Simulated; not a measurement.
# SrNi5As3: elastic constants, part 2 of 3

This session takes SrNi5As3 and sets out to relax the cell, relax to small forces and stress and get the elastic tensor.

DFT PBE, scalar-relativistic, plane waves, PAW. Earlier steps stand in the parts before.

## (4) Tight relaxation for the response runs, with the smearing for a metal

The response runs start from a cell at rest, found with their own mesh and filling of the bands.

input.yaml

```yaml
crystal:
  lattice:
    - [1.8850007631, -6.126817697, 0.0]
    - [1.8850007631, 6.126817697, 0.0]
    - [0.0, 0.0, 11.9627452645]
  atoms:
    - { symbol: Sr, position: [0.1644137519, 0.8355862481, 0.75] }
    - { symbol: Sr, position: [0.8355862481, 0.1644137519, 0.25] }
    - { symbol: Ni, position: [0.193035088, 0.806964912, 0.4330424806] }
    - { symbol: Ni, position: [0.806964912, 0.193035088, 0.9330424806] }
    - { symbol: Ni, position: [0.0, 0.0, 0.5] }
    - { symbol: Ni, position: [0.0, 0.0, 0.0] }
    - { symbol: Ni, position: [0.5479821948, 0.4520178052, 0.1447441313] }
    - { symbol: Ni, position: [0.4520178052, 0.5479821948, 0.8552558687] }
    - { symbol: Ni, position: [0.4520178052, 0.5479821948, 0.6447441313] }
    - { symbol: Ni, position: [0.193035088, 0.806964912, 0.0669575194] }
    - { symbol: Ni, position: [0.806964912, 0.193035088, 0.5669575194] }
    - { symbol: Ni, position: [0.5479821948, 0.4520178052, 0.3552558687] }
    - { symbol: As, position: [0.6210620494, 0.3789379506, 0.9596676691] }
    - { symbol: As, position: [0.1128059064, 0.8871940936, 0.25] }
    - { symbol: As, position: [0.6210620494, 0.3789379506, 0.5403323309] }
    - { symbol: As, position: [0.3789379506, 0.6210620494, 0.4596676691] }
    - { symbol: As, position: [0.8871940936, 0.1128059064, 0.75] }
    - { symbol: As, position: [0.3789379506, 0.6210620494, 0.0403323309] }
basis:
  ecutwfc: 420
kpoints:
  mp_grid: { grid: [10, 10, 4] }
hamiltonian:
  xc: pbe
scf:
  occupations: { method: fermi_dirac, width: 0.15 }
output:
  forces: true
  stress: true
  eigenvalues: true
relax:
  adjacent_minimum: "off"
  f_tol: 0.001
  max_steps: 60
  cell: { stress_tol: 0.01 }
```

Command:

```sh
> dft run input.yaml --threads 8 --pin off --max-ram 22528MiB --backend cpu --events-out ev --progress --plain --runs-dir out
```

Log:

```text
Warning: RAYON_NUM_THREADS=8 ignored (pool sized by the plan → 8); use --threads N
band count auto-derived: 177 (N_el = 290.0; filled up to band 145; 174 by the electrons, moments and atoms)
Engine: dft, x86_64-unknown-linux-gnu
Pseudopotentials: kind: paw
Pseudopotential: Sr, paw, valence charge 10, recommended cutoff 420 eV (normal), Sr.paw
Pseudopotential: Ni, paw, valence charge 18, recommended cutoff 420 eV (normal), Ni.paw
Pseudopotential: As, paw, valence charge 15, recommended cutoff 420 eV (normal), As.paw
Functional definition: PBE
  parameter kappa = 0.804
  parameter beta = 0.06672455060314922
  exchange = pbe_x(kappa = kappa, mu = beta*pi^2/3)
  correlation = pbe_c(beta = beta)
Crystal: 18 atoms, lattice volume = 276.317 Å³
Basis set: ecut = 420 eV, 5417 PW (Γ), exchange–correlation on 90×90×160 points (8 copies of the dense FFT grid, shifted against one another)
Bands: 177, of which v1, the nominal top of the filled ones, is band 145 counted from 1 (144 counted from 0)
Symmetry: 8 space group operations
Space group: Cmcm (ITA 63), of the structure as read, at distance tolerance 6.5e-5 Å
k-points: 93 of 400
Non-local potential: Sr, projectors of the file, l = 0: 3, l = 1: 2, l = 2: 2
Non-local potential: Ni, projectors of the file, l = 0: 3, l = 1: 2, l = 2: 3, l = 3: 1
Non-local potential: As, projectors of the file, l = 0: 2, l = 1: 2, l = 2: 3, l = 3: 1
PAW form: soft (Blöchl's): semilocal exchange-correlation on the pseudo side does not see the compensation charge
PAW one-centre angular grid: Sr, 110 points (default); XC on 64 Gauss nodes
PAW one-centre angular grid: Ni, 590 points (default); XC on 64 Gauss nodes
PAW one-centre angular grid: As, 590 points (default); XC on 64 Gauss nodes
Initial density: superposition of atomic densities (neutral atoms: chi_scale 0, normalization atom), corrected by the library's trained network
Initial wavefunctions: pseudopotential atomic-orbital guess
Functional: x = pbe(κ = 0.804, μ = 0.2195149727645171), c = pbe(β = 0.06672455060314922)
SCF iter   1: F=—  HF=-94632.140157 eV  |F-HF|=—  |Δ(HF+E_count)|=         —  Δρ=9.83e-3  dr2=2.95e-1  ethr=1.77e-3  ⟨swp⟩=6.2  Hψ=62989  notcnv=0  defer=191
preconditioner: auto → Kerker (q_TF=auto, 2.750 Å⁻¹)  [metal: Δε(μ)=0.015 eV  Ē_g=8.742 eV  σ=0.150 eV  W_gap=0.03  n_scr=98 (ndim 8)  ℏωp=27.0 eV  f_vac=0.004  D(μ)=10.61/eV (n_scr^D=90)]
SCF iter   2: F=—  HF=-94632.144001 eV  |F-HF|=—  |Δ(HF+E_count)|=   3.84e-3  Δρ=4.57e-3  dr2=6.72e-2  ethr=1.02e-4  ⟨swp⟩=1.5  Hψ=19297  notcnv=0  defer=223
SCF iter   3: F=—  HF=-94632.140219 eV  |F-HF|=—  |Δ(HF+E_count)|=   3.78e-3  Δρ=1.33e-3  dr2=7.70e-3  ethr=2.32e-5  ⟨swp⟩=1.1  Hψ=15494  notcnv=0  defer=223
SCF iter   4: F=—  HF=-94632.139371 eV  |F-HF|=—  |Δ(HF+E_count)|=   8.47e-4  Δρ=3.97e-4  dr2=1.14e-3  ethr=2.65e-6  ⟨swp⟩=2.3  Hψ=27968  notcnv=0  defer=223
SCF iter   5: F=—  HF=-94632.139249 eV  |F-HF|=—  |Δ(HF+E_count)|=   1.22e-4  Δρ=1.85e-4  dr2=1.85e-4  ethr=3.93e-7  ⟨swp⟩=2.3  Hψ=24189  notcnv=0  defer=223
SCF iter   6: F=—  HF=-94632.139224 eV  |F-HF|=—  |Δ(HF+E_count)|=   2.54e-5  Δρ=6.14e-5  dr2=2.48e-5  ethr=6.38e-8  ⟨swp⟩=2.0  Hψ=23124  notcnv=0  defer=223
SCF iter   7: F=—  HF=-94632.139005 eV  |F-HF|=—  |Δ(HF+E_count)|=   2.19e-4  Δρ=4.13e-5  dr2=1.03e-5  ethr=8.55e-9  ⟨swp⟩=2.0  Hψ=20074  notcnv=0  defer=223
SCF iter   8: F=—  HF=-94632.139004 eV  |F-HF|=—  |Δ(HF+E_count)|=   1.37e-6  Δρ=1.58e-5  dr2=1.49e-6  ethr=3.55e-9  ⟨swp⟩=2.0  Hψ=23480  notcnv=0  defer=223
SCF iter   9: F=—  HF=-94632.139004 eV  |F-HF|=—  |Δ(HF+E_count)|=   1.57e-7  Δρ=1.31e-5  dr2=7.55e-7  ethr=5.13e-10  ⟨swp⟩=2.2  Hψ=20563  notcnv=0  defer=223
SCF iter  10: F=-94632.139004 eV  HF=-94632.139004 eV  |F-HF|=4.67e-8  |Δ(HF+E_count)|=   8.18e-8  Δρ=4.30e-6  dr2=6.54e-8  ethr=3.45e-11  ⟨swp⟩=9.6  Hψ=81655  notcnv=0
SCF 1 converged in 10 iterations: F = -94632.139004 eV  dr2 = 6.54e-8
relax step   1: F+E_penalty+E_count = -94632.13900375 eV  Δ(F+E_penalty+E_count) = +0.000e0 eV  max|allowed force component| = 4.249e-2 eV/Å  Δτ_max = 0.0000 Å  P = +0.283 GPa  Ω = 276.317 Å³  (10 SCF iters, dr2 threshold 1.00e-7 eV, accepted)
[... from here on, the SCF cycles and remarks between the steps are left out ...]
relax step   2: F+E_penalty+E_count = -94632.14050922 eV  Δ(F+E_penalty+E_count) = -1.505e-3 eV  max|allowed force component| = 2.541e-2 eV/Å  Δτ_max = 0.0042 Å  P = +0.096 GPa  Ω = 276.761 Å³  energy of the carried Pulay correction = -1.070e-4 eV  (6 SCF iters, dr2 threshold 3.29e-7 eV, accepted)
relax step   3: F+E_penalty+E_count = -94632.14123998 eV  Δ(F+E_penalty+E_count) = -7.308e-4 eV  max|allowed force component| = 9.286e-3 eV/Å  Δτ_max = 0.0077 Å  P = -0.028 GPa  Ω = 277.026 Å³  energy of the carried Pulay correction = -1.706e-4 eV  (8 SCF iters, dr2 threshold 4.04e-8 eV, accepted)
relax step   4: F+E_penalty+E_count = -94632.14130906 eV  Δ(F+E_penalty+E_count) = -6.907e-5 eV  max|allowed force component| = 2.488e-3 eV/Å  Δτ_max = 0.0018 Å  P = -0.009 GPa  Ω = 276.994 Å³  energy of the carried Pulay correction = -1.630e-4 eV  (7 SCF iters, dr2 threshold 5.84e-9 eV, accepted)
relax step   5: F+E_penalty+E_count = -94632.14131869 eV  Δ(F+E_penalty+E_count) = -9.637e-6 eV  max|allowed force component| = 2.193e-3 eV/Å  Δτ_max = 0.0009 Å  P = -0.004 GPa  Ω = 276.979 Å³  energy of the carried Pulay correction = -1.594e-4 eV  (7 SCF iters, dr2 threshold 1.07e-9 eV, accepted)
relax step   6: F+E_penalty+E_count = -94632.14132205 eV  Δ(F+E_penalty+E_count) = -3.356e-6 eV  max|allowed force component| = 1.354e-4 eV/Å  Δτ_max = 0.0002 Å  P = +0.000 GPa  Ω = 276.971 Å³  energy of the carried Pulay correction = -1.576e-4 eV  (7 SCF iters, dr2 threshold 3.01e-10 eV, accepted)
relax step   7: F+E_penalty+E_count = -94632.14147173 eV  Δ(F+E_penalty+E_count) = -1.497e-4 eV  max|allowed force component| = 1.392e-4 eV/Å  Δτ_max = 0.0000 Å  P = -0.000 GPa  Ω = 276.971 Å³  stress off target by 1.41e-3 GPa  SCF on the basis re-selected at this cell (its energy is not comparable with the rows above)  (9 SCF iters)
basis re-selected at this cell: Δ(F+E_penalty+E_count) = -1.497e-4 eV, ΔP = -0.000 GPa vs the last step (what re-selecting the basis moved, of the pressure what is left beyond the Pulay correction that the steps carried, after the strain that the cell walked since its last selection, with what the two solves' SCF thresholds leave and, on support functions, any second-order correction that the steps lacked; it is no measure of the basis error at this ecutwfc). This SCF's stress stands 1.41e-3 GPa from its target on what of the cell is left free (relax.cell.stress_tol is 1.00e-2 GPa) and its largest allowed force component is 1.39e-4 eV/Å (relax.f_tol is 1.00e-3 eV/Å): within both
SCF converged after 9 iterations
Free energy (F): -94632.141472 eV
Harris-Foulkes:  -94632.141472 eV  (|F-HF|=4.37e-11)
Internal energy: -94631.341111 eV  (E = F + TS)
E sigma→0 (E₀):  -94631.741291 eV
Entropy (-TS):   -0.800361 eV (-44.464 meV/atom)
Fermi energy:    14.579619 eV
--- Per-component energies (eV) ---
  E_band       = -4620.490425
  E_kinetic    = 3961.551963
  E_local      = -57602.354011  (includes V_loc(G=0)·N_el)
  E_nonlocal   = 2788.219731
  E_hartree    = 26083.523394
  E_xc         = -1673.628772
  E_vxc        = -1899.245601  (∫ρ·V_xc dr)
  E_paw        = -32749.887299  (= ΣΔE_a)
  E_vpaw       = -4035.714404  (= ΣTr[D̂ρ^β])
  E_aug_tail   = 0.004970  (compensation charges beyond the density's cutoff)
  E_ewald      = -35438.771088
  E_smearing   = -0.800361  (= −TS)
  E_closure    = -0.000000  (closes the sum)
  Σ components = -94632.141472   (vs F -94632.141472, Δ=0.00e0)
--- Forces (eV/Å), atoms counted from 1 ---
  atom   1  Sr    -0.00000000     0.00002597    -0.00000000
  atom   2  Sr     0.00000000    -0.00002597     0.00000000
  atom   3  Ni     0.00000000     0.00006088     0.00006090
  atom   4  Ni    -0.00000000    -0.00006088     0.00006090
  atom   5  Ni     0.00000000     0.00000000     0.00000000
  atom   6  Ni     0.00000000     0.00000000     0.00000000
  atom   7  Ni     0.00000000    -0.00007333     0.00013210
  atom   8  Ni    -0.00000000     0.00007333    -0.00013210
  atom   9  Ni    -0.00000000     0.00007333     0.00013210
  atom  10  Ni     0.00000000     0.00006088    -0.00006090
  atom  11  Ni    -0.00000000    -0.00006088    -0.00006090
  atom  12  Ni     0.00000000    -0.00007333    -0.00013210
  atom  13  As    -0.00000000    -0.00012720     0.00010554
  atom  14  As    -0.00000000     0.00013924    -0.00000000
  atom  15  As    -0.00000000    -0.00012720    -0.00010554
  atom  16  As     0.00000000     0.00012720     0.00010554
  atom  17  As     0.00000000    -0.00013924     0.00000000
  atom  18  As     0.00000000     0.00012720    -0.00010554
  max |Σ_I F_I| component: 8.67e-18 eV/Å
--- Stress (GPa, compression-positive) ---
       -0.001411      -0.000000       0.000000
       -0.000000       0.000969      -0.000000
        0.000000      -0.000000      -0.000539
  P = ⅓ Tr σ = -0.0003 GPa (-0.003 kbar)
--- Band table (eV; the first three rows and the last of 93) ---
  k-point 0: bands = ["-88.6288", "-88.6272", "-88.6251", "-88.6225", "-88.6186", "-88.6176", "-88.6145", "-88.6144", "-88.6120", "-88.6119", "-49.1817", "-49.1815", "-49.1740", "-49.1692", "-49.1655", "-49.1598", "-49.1502", "-49.1494", "-49.1192", "-49.1190", "-49.0800", "-49.0798", "-49.0569", "-49.0531", "-49.0519", "-49.0482", "-49.0255", "-49.0254", "-49.0164", "-49.0163", "-48.9388", "-48.9387", "-48.9280", "-48.9279", "-48.9274", "-48.9273", "-48.9212", "-48.9211", "-48.8224", "-48.8223", "-21.4334", "-21.4333", "-21.4272", "-21.4270", "-21.4264", "-21.4264", "-21.4256", "-21.4256", "-21.4252", "-21.4247", "-21.4236", "-21.4232", "-21.4213", "-21.4213", "-21.4209", "-21.4209", "-21.4161", "-21.4160", "-21.4137", "-21.4137", "-21.3577", "-21.3577", "-21.3567", "-21.3567", "-21.3473", "-21.3473", "-21.3415", "-21.3415", "-21.3396", "-21.3396", "-20.6947", "-20.6946", "-2.8723", "-2.8495", "-2.7650", "-2.7646", "-2.6381", "-2.6381", "1.1049", "1.4930", "2.4286", "2.8406", "3.1430", "3.2853", "7.6550", "7.8125", "8.2788", "9.1022", "9.2063", "9.8814", "10.3545", "10.4297", "10.4315", "10.4455", "10.4783", "10.4839", "10.5466", "10.6518", "10.7329", "10.9467", "11.0049", "11.0791", "11.5047", "11.6464", "11.6564", "11.6752", "11.8577", "11.8618", "11.9985", "12.2654", "12.3216", "12.4044", "12.4135", "12.4685", "12.5307", "12.5774", "12.5883", "12.6025", "12.6413", "12.8193", "12.8516", "12.8566", "12.9518", "12.9620", "13.0513", "13.1158", "13.1230", "13.1245", "13.1391", "13.1871", "13.2073", "13.3041", "13.3432", "13.4138", "13.4520", "13.5908", "13.5929", "13.6389", "13.6544", "13.7252", "13.8786", "14.2376", "14.2581", "14.5807", "15.0621", "15.3044", "15.3414", "15.5514", "15.9109", "16.3249", "16.4190", "16.4845", "16.5714", "16.6126", "17.3739", "17.8488", "17.9696", "18.1395", "18.3921", "18.6405", "18.8872", "18.9461", "19.0056", "19.2839", "19.6735", "19.7927", "20.2197", "20.2710", "20.4837", "20.6850", "20.8151", "21.1051", "21.1408", "21.4218", "21.9086", "22.0339", "22.2880"]
[... 3 lines left out ...]
--- Relaxed structure (6 steps of the walk, 6 accepted, 1 SCFs on fresh bases) ---
  F+E_penalty+E_count = -94632.14147173 eV   max|allowed force component| = 1.392e-4 eV/Å   (the final SCF, on the basis selected at the relaxed cell)
  cell:  # Å, volume = 276.9715 Å³
    - [1.8888395343980036, -6.127694908377687, -8.447643199185888e-34]
    - [1.8888395343980036, 6.127694908377687, 2.316487046979404e-34]
    - [-1.9455021096409806e-33, 1.05085996105145e-33, 11.965004879725724]
  atoms:
    - { symbol: Sr, position: [0.16444669220440233, 0.8355533077955976, 0.7499999999999999] }
    - { symbol: Sr, position: [0.8355533077955976, 0.16444669220440233, 0.24999999999999997] }
    - { symbol: Ni, position: [0.19306495565939996, 0.8069350443405999, 0.43358428680884853] }
    - { symbol: Ni, position: [0.8069350443405999, 0.19306495565939996, 0.9335842868088485] }
    - { symbol: Ni, position: [1.0046171418475754e-20, -1.0046171418475704e-20, 0.49999999999999994] }
    - { symbol: Ni, position: [1.0046171418475796e-20, -1.0046171418475616e-20, -3.083990319596824e-21] }
    - { symbol: Ni, position: [0.5491480080435789, 0.45085199195642106, 0.14456813116281175] }
    - { symbol: Ni, position: [0.45085199195642106, 0.5491480080435789, 0.8554318688371881] }
    - { symbol: Ni, position: [0.45085199195642106, 0.5491480080435789, 0.6445681311628116] }
    - { symbol: Ni, position: [0.19306495565939996, 0.8069350443405999, 0.06641571319115148] }
    - { symbol: Ni, position: [0.8069350443405999, 0.19306495565939996, 0.5664157131911515] }
    - { symbol: Ni, position: [0.5491480080435789, 0.45085199195642106, 0.3554318688371882] }
    - { symbol: As, position: [0.6207121320306017, 0.37928786796939806, 0.9590830294083165] }
    - { symbol: As, position: [0.11266764719201161, 0.8873323528079883, 0.24999999999999997] }
    - { symbol: As, position: [0.6207121320306017, 0.37928786796939806, 0.5409169705916835] }
    - { symbol: As, position: [0.37928786796939806, 0.6207121320306017, 0.4590830294083164] }
    - { symbol: As, position: [0.8873323528079883, 0.11266764719201161, 0.7499999999999999] }
    - { symbol: As, position: [0.37928786796939806, 0.6207121320306017, 0.04091697059168364] }
```

It took 2.8 min on 8 threads of Intel Xeon 6975P-C (Granite Rapids), shared host; peak memory 4.2 GiB.

Step by step:

```csv
step,energy from step 1 (eV/cell),largest force component (eV/Å),pressure (GPa),volume (Å³)
1,0.0000,0.0425,0.28,276.32
2,-0.0015,0.0254,0.10,276.76
3,-0.0022,0.0093,-0.03,277.03
4,-0.0023,0.0025,-0.01,276.99
5,-0.0023,0.0022,0.00,276.98
6,-0.0023,0.0001,0.00,276.97
7,-0.0025,0.0001,0.00,276.97
```

Step 1 is the start. Step 7 repeats the geometry before it on a plane-wave basis chosen anew for that cell, so its energy need not be comparable with the rows above.

Lengths and angles in the start's conventional setting:

|  | before | after | change |
| --- | --- | --- | --- |
| a (Å) | 3.770 | 3.778 | +0.2 % |
| b (Å) | 12.254 | 12.255 | 0.0 % |
| c (Å) | 11.963 | 11.965 | 0.0 % |
| volume (Å³/atom) | 15.35 | 15.39 | +0.2 % |
| shortest distance (Å) | 2.300 | 2.303 | +0.1 % |
| space group (0.01 Å) | Cmcm | Cmcm | same |

Forces and stress were held to the start's 8 operations: a distortion of lower symmetry was not tested.

[end of part 2 of 3]
